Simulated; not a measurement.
# C2H3BFN: a spread of methods and bases

How do the results and run time of C2H3BFN respond when the settings are drawn wide?

The runs use an electronic-structure code, Gaussian basis; the settings change from run to run.

## (1) The geometry

The structure was relaxed beforehand with PBE0-D4 in a triple-zeta def2 set.

SMILES `F/C=C1/BN1`, 8 atoms, charge 0, spin multiplicity 1.

Atoms are counted from 1 here; the program's logs count them from 0.

Bond lengths: F1–C2 1.355 Å, C2–C3 1.315 Å, C2–H6 1.080 Å, C3–B4 1.509 Å, C3–N5 1.409 Å, B4–N5 1.365 Å, B4–H7 1.180 Å, N5–H8 1.005 Å. Angles: F1–C2–C3 121.1°, F1–C2–H6 113.6°, C3–C2–H6 125.2°, C2–C3–B4 166.7°, C2–C3–N5 137.7°, B4–C3–N5 55.6°, C3–B4–N5 58.5°, C3–B4–H7 156.9°, N5–B4–H7 144.6°, C3–N5–B4 65.9°, C3–N5–H8 136.2°, B4–N5–H8 157.9°.

## (2) wPBEh/cc-pVTZ-DK

in.yaml reads:

```yaml
crystal:
  periodic: [false, false, false]
  atoms:
    - {symbol: F, position_ang: [-0.561213, 0.503889, 2.172248]}
    - {symbol: C, position_ang: [0.157150, 0.894293, 1.091189]}
    - {symbol: C, position_ang: [0.150643, 0.191133, -0.019534]}
    - {symbol: B, position_ang: [0.359576, -0.364754, -1.406556]}
    - {symbol: N, position_ang: [-0.444788, -0.991758, -0.499845]}
    - {symbol: H, position_ang: [0.709121, 1.809147, 1.245667]}
    - {symbol: H, position_ang: [0.790784, -0.410309, -2.504382]}
    - {symbol: H, position_ang: [-1.069273, -1.688740, -0.134587]}
basis:
  gaussian: {orbitals: cc-pVTZ-DK}
hamiltonian: {xc: {name: wPBEh}}
output: {forces: true}
```

Run with:

```console
> dft run in.yaml --threads 2 --pin off --events-out ev --progress --plain --max-ram 4352MiB
```

Output, shortened:

```text
Functional definition: wPBEh
  name "wPBEh"
  cite "Heyd, Scuseria & Ernzerhof, J. Chem. Phys. 118, 8207 (2003) doi:10.1063/1.1564060"
  cite "Krukau, Vydrov, Izmaylov & Scuseria, J. Chem. Phys. 125, 224106 (2006) doi:10.1063/1.2404663"
  cite "Heyd & Scuseria, J. Chem. Phys. 120, 7274 (2004) doi:10.1063/1.1668634"
  cite "Ernzerhof & Perdew, J. Chem. Phys. 109, 3313 (1998) doi:10.1063/1.476928"
  cite "Perdew, Burke & Ernzerhof, Phys. Rev. Lett. 77, 3865 (1996) doi:10.1103/PhysRevLett.77.3865"
  parent pbe
[...]
1065 factors; their error is unknown
93 factors; integrals over basis functions are off by at most 3.3e-7 eV
[...]
mean field -7003.64662337 eV, -257.3792661666 hartree, gradient 2.7e-5 eV, S^2 0.000000; 0 other end points of the search recorded, 0 dependent functions left out
[...]
reference -7003.64665923 eV, -257.3792674845 hartree; 18, 18 occupied and 174, 174 virtual orbitals, 1065 factors
Total energy: -7003.64665923 eV, -257.3792674845 hartree
Relativity: scalar
Atom 0 at    -0.561213     0.503889     2.172248 Å, force    -0.014560    -0.001308     0.032056 eV/Å
Atom 1 at     0.157150     0.894293     1.091189 Å, force     0.018814     0.001580    -0.041075 eV/Å
Atom 2 at     0.150643     0.191133    -0.019534 Å, force     0.032126     0.072658     0.040037 eV/Å
Atom 3 at     0.359576    -0.364754    -1.406556 Å, force     0.015500     0.005608    -0.027718 eV/Å
Atom 4 at    -0.444788    -0.991758    -0.499845 Å, force    -0.049588    -0.076285    -0.005551 eV/Å
Atom 5 at     0.709121     1.809147     1.245667 Å, force    -0.015398    -0.031896    -0.014871 eV/Å
Atom 6 at     0.790784    -0.410309    -2.504382 Å, force    -0.013177    -0.000667     0.030271 eV/Å
Atom 7 at    -1.069273    -1.688740    -0.134587 Å, force     0.026283     0.030310    -0.013148 eV/Å
Dipole moment:    -0.033353    -0.255432    -0.330481 e Å
```

Wall time 3.4 s (2 threads of Intel Xeon Platinum 8488C, shared host); peak memory 0.44 GiB.

Largest force 0.091 eV/Å, dipole 2.01 D.

## (3) B2GP-PLYP/aug-cc-pVTZ

Set apart from the defaults: charge -1, multiplicity 2, density fitting with cc-pVTZ-jkfit, finite nuclei, a point charge of -1.00 e beside it, the search for lower states set to light.

Edit in.yaml of step 2 so:

```diff
@@ -12,4 +12,7 @@
 basis:
-  gaussian: {orbitals: cc-pVTZ-DK}
-hamiltonian: {xc: {name: wPBEh}}
+  gaussian: {orbitals: aug-cc-pVTZ, fitting: {mean_field: cc-pVTZ-jkfit}, nuclear_model: gaussian, point_charges: [{charge: -1.00, position_ang: [4.944, 0.162, 0.148]}]}
+total_charge: -1
+magnetization: {spin_polarized: true, initial_magnetization: 1}
+hamiltonian: {xc: {name: B2GP-PLYP}}
+scf: {lower_state_search: light}
 output: {forces: true}
```

Launched as before.

Output, shortened:

```text
Functional definition: B2GP-PLYP
  name "B2GP-PLYP"
  cite "Karton, Tarnopolsky, Lamère, Schatz & Martin, J. Phys. Chem. A 112, 12868 (2008) doi:10.1021/jp801805p"
  cite "Becke, Phys. Rev. A 38, 3098 (1988) doi:10.1103/PhysRevA.38.3098"
  cite "Lee, Yang & Parr, Phys. Rev. B 37, 785 (1988) doi:10.1103/PhysRevB.37.785"
[...]
485 factors; integrals over basis functions are off by at most 8.3e-1 eV
[...]
mean field -6988.37528748 eV, -256.8180549240 hartree, gradient 6.9e-6 eV, S^2 0.750016; 6 other end points of the search recorded, 0 dependent functions left out
5 core orbitals not correlated: weight in the atoms' cores, before any rotation towards them, 1.000 or more for the frozen orbitals, at most 0.000 for the correlated occupied ones
reference -6988.37542142 eV, -256.8180598461 hartree; 14, 13 occupied and 280, 281 virtual orbitals, 485 factors
second order -27.36829533 eV of doubles, -0.00000000 eV of singles
[...]
Total energy: -6998.22800774 eV, -257.1801357150 hartree
Atom 0 at    -0.561213     0.503889     2.172248 Å, force    -0.314626    -0.127613     0.548103 eV/Å
Atom 1 at     0.157150     0.894293     1.091189 Å, force     0.318188     0.472731    -0.482158 eV/Å
Atom 2 at     0.150643     0.191133    -0.019534 Å, force    -0.039725    -0.016397     0.007008 eV/Å
Atom 3 at     0.359576    -0.364754    -1.406556 Å, force     0.228561    -0.032468    -0.215627 eV/Å
Atom 4 at    -0.444788    -0.991758    -0.499845 Å, force    -0.062984    -0.080403     0.122359 eV/Å
Atom 5 at     0.709121     1.809147     1.245667 Å, force    -0.017265    -0.240982    -0.006239 eV/Å
Atom 6 at     0.790784    -0.410309    -2.504382 Å, force    -0.097359     0.047368     0.170016 eV/Å
Atom 7 at    -1.069273    -1.688740    -0.134587 Å, force    -0.172921    -0.083100    -0.122571 eV/Å
Dipole moment:     2.353467     2.810013     0.494206 e Å
```

Run time: 37 s. Hardware: 2 threads of Intel Xeon Platinum 8488C, shared host; peak memory 1.2 GiB.

Largest force 0.746 eV/Å, ⟨S²⟩ 0.750.

## (4) B3LYP5/x2c-TZVPPall

This run has charge +1, multiplicity 2.

Edit in.yaml of step 3 so:

```diff
@@ -12,7 +12,5 @@
 basis:
-  gaussian: {orbitals: aug-cc-pVTZ, fitting: {mean_field: cc-pVTZ-jkfit}, nuclear_model: gaussian, point_charges: [{charge: -1.00, position_ang: [4.944, 0.162, 0.148]}]}
-total_charge: -1
+  gaussian: {orbitals: x2c-TZVPPall}
+total_charge: 1
 magnetization: {spin_polarized: true, initial_magnetization: 1}
-hamiltonian: {xc: {name: B2GP-PLYP}}
-scf: {lower_state_search: light}
-output: {forces: true}
+hamiltonian: {xc: {name: B3LYP5}}
```

Same command.

Output, shortened:

```text
Functional definition: B3LYP5
  name "B3LYP5"
  cite "Stephens, Devlin, Chabalowski & Frisch, J. Phys. Chem. 98, 11623 (1994) doi:10.1021/j100096a001"
  cite "Becke, Phys. Rev. A 38, 3098 (1988) doi:10.1103/PhysRevA.38.3098"
  cite "Lee, Yang & Parr, Phys. Rev. B 37, 785 (1988) doi:10.1103/PhysRevB.37.785"
  cite "Vosko, Wilk & Nusair, Can. J. Phys. 58, 1200 (1980) doi:10.1139/p80-159"
[...]
1018 factors; their error is unknown
[...]
mean field -6999.24333097 eV, -257.2174481557 hartree, gradient 4.5e-5 eV, S^2 0.756578; 0 other end points of the search recorded, 0 dependent functions left out
reference -6999.24355213 eV, -257.2174562832 hartree; 18, 17 occupied and 179, 180 virtual orbitals, 1018 factors
Total energy: -6999.24355213 eV, -257.2174562832 hartree
Relativity: scalar
```

Run time: 4.1 s. Hardware: 2 threads of Intel Xeon Platinum 8488C, shared host; peak memory 0.47 GiB.

⟨S²⟩ 0.757.

## (5) PBE0-DH/cc-pVDZ

Set apart from the defaults: a point charge of 0.50 e beside it.

Edit in.yaml of step 4 so:

```diff
@@ -12,5 +12,3 @@
 basis:
-  gaussian: {orbitals: x2c-TZVPPall}
-total_charge: 1
-magnetization: {spin_polarized: true, initial_magnetization: 1}
-hamiltonian: {xc: {name: B3LYP5}}
+  gaussian: {orbitals: cc-pVDZ, point_charges: [{charge: 0.50, position_ang: [5.419, -0.936, 0.531]}]}
+hamiltonian: {xc: {name: PBE0-DH}}
```

Same command.

Output, shortened:

```text
Functional definition: PBE0-DH
  name "PBE0-DH"
  cite "Brémond & Adamo, J. Chem. Phys. 135, 024106 (2011) doi:10.1063/1.3604569"
  cite "Perdew, Burke & Ernzerhof, Phys. Rev. Lett. 77, 3865 (1996) doi:10.1103/PhysRevLett.77.3865"
[...]
789 factors; integrals over basis functions are off by at most 9.3e-4 eV
[...]
mean field -6993.06875795 eV, -256.9905367823 hartree, gradient 2.4e-6 eV, S^2 0.000000; 0 other end points of the search recorded, 0 dependent functions left out
5 core orbitals not correlated: weight in the atoms' cores, before any rotation towards them, 1.000 or more for the frozen orbitals, at most 0.000 for the correlated occupied ones
reference -6993.06877279 eV, -256.9905373276 hartree; 13, 13 occupied and 67, 67 virtual orbitals, 789 factors
second order -23.02483679 eV of doubles, -0.00000000 eV of singles
Total energy: -6995.94687738 eV, -257.0963057207 hartree
```

It took 1.4 s on 2 threads of Intel Xeon Platinum 8488C, shared host.

## (6) wB97X/pcseg-2

This run has a grid of angular degree 11, high accuracy, the search for lower states set to light.

Edit in.yaml of step 5 so:

```diff
@@ -12,3 +12,6 @@
 basis:
-  gaussian: {orbitals: cc-pVDZ, point_charges: [{charge: 0.50, position_ang: [5.419, -0.936, 0.531]}]}
-hamiltonian: {xc: {name: PBE0-DH}}
+  gaussian: {orbitals: pcseg-2, final_grid: {core_spheres: 5, valence_spheres: 4, degree: 11}}
+hamiltonian: {xc: {name: wB97X}}
+accuracy: high
+scf: {lower_state_search: light}
+output: {forces: true}
```

The command is unchanged.

Output, shortened:

```text
Functional definition: wB97X
  name "wB97X"
  cite "Chai & Head-Gordon, J. Chem. Phys. 128, 084106 (2008) doi:10.1063/1.2834918"
  cite "Becke, J. Chem. Phys. 107, 8554 (1997) doi:10.1063/1.475007"
[...]
  # The coefficients of nought are those of the uniform gas.
[...]
      + exact_x_lr(omega)
[...]
      + integral(e_c_pw_opposite_spin*poly(b97_u_opposite, 1, cos1, cos2, cos3, cos4))
3387 factors; integrals over basis functions are off by at most 5.4e-9 eV
403 factors; integrals over basis functions are off by at most 1.9e-9 eV
[...]
mean field -7005.07555002 eV, -257.4317782526 hartree, gradient 4.7e-8 eV, S^2 0.000000; 0 other end points of the search recorded, 0 dependent functions left out
[...]
reference -7005.07554663 eV, -257.4317781277 hartree; 18, 18 occupied and 174, 174 virtual orbitals, 3387 factors
Total energy: -7005.07554663 eV, -257.4317781277 hartree
Atom 0 at    -0.561213     0.503889     2.172248 Å, force    -0.076050    -0.004325     0.173431 eV/Å
Atom 1 at     0.157150     0.894293     1.091189 Å, force     0.131617    -0.014818    -0.335217 eV/Å
Atom 2 at     0.150643     0.191133    -0.019534 Å, force    -0.006895     0.122500     0.212586 eV/Å
Atom 3 at     0.359576    -0.364754    -1.406556 Å, force    -0.031318    -0.091931    -0.072635 eV/Å
Atom 4 at    -0.444788    -0.991758    -0.499845 Å, force    -0.032652    -0.076360    -0.046711 eV/Å
Atom 5 at     0.709121     1.809147     1.245667 Å, force    -0.057660    -0.054996     0.048390 eV/Å
Atom 6 at     0.790784    -0.410309    -2.504382 Å, force    -0.023405     0.006562     0.066294 eV/Å
Atom 7 at    -1.069273    -1.688740    -0.134587 Å, force     0.096362     0.113368    -0.046138 eV/Å
Dipole moment:    -0.011521    -0.244670    -0.365132 e Å
```

Wall time 12 s (2 threads of Intel Xeon Platinum 8488C, shared host); peak memory 1.1 GiB.

Largest force 0.360 eV/Å, dipole 2.11 D.

[end of part 1 of 2]
